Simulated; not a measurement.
Crystal: TaTi3.

```
Ta Ti
1.0
     4.13305    0.00000    0.00000
     0.00000    4.13305    0.00000
     0.00000    0.00000    4.13305
Ta Ti
1 3
Cartesian
  0.0000 0.0000 0.0000
  2.0665 2.0665 0.0000
  2.0665 0.0000 2.0665
  0.0000 2.0665 2.0665
```

The cell comes from a database or a generator and needn't be the stable form of this composition.

| Item | Value |
| --- | --- |
| Program | unnamed code |
| Task | single point |
| Functional | PBEsol |
| Potentials or basis | built-in PAW |
| Cutoff | 420 eV (not typed: the program's choice for these potentials) |
| k mesh | 7 × 7 × 7 |
| Occupations | fermi-dirac, width 0.05 eV |
| Spin | no spin polarisation |

On this cell: pressure -4.9 GPa; largest force zero by symmetry; band gap on the k mesh none (metal or under the smearing width).

The same run follows on a disturbed copy (atoms moved at random, drawn with an rms of 0.05 Å):

```xyz
4
Lattice="4.1331 0.0000 0.0000 0.0000 4.1331 0.0000 0.0000 0.0000 4.1331" Properties=species:S:1:pos:R:3 pbc="T T T"
Ta    0.0333   -0.0242   -0.0255
Ti    2.0654    2.0497   -0.0388
Ti    2.0770   -0.0412    2.0524
Ti    0.0113    2.0697    2.0777
```

Problem. What changes?

Solution. The energy (extrapolated to zero smearing) moves by +3.4 meV/atom; pressure -4.8 GPa; largest force 0.312 eV/Å; band gap on the k mesh none (metal or under the smearing width).

Forces in eV/Å, atoms in the order of the input:
```
Ta  -0.189  0.112  0.155
Ti   0.142 -0.086  0.186
Ti   0.078  0.171 -0.101
Ti  -0.031 -0.197 -0.240
```

Caveats: the PAW data sets come from PBE, with cores solved anew for the run's functional, which leaves a small shift of forces and pressure.

Of two timed runs behind this (PBEsol single point; inputs of 4 atoms), the shorter took 1.9 s of wall time and the longer 22 s, on one thread of Intel Xeon at 2.3 GHz. Launch command: `dft run input.yaml --threads 1 --pin off --max-ram 3584MiB --backend cpu --events-out ev --progress --plain --runs-dir out`. The hosts were shared, so the times are rough. The program was a development build.
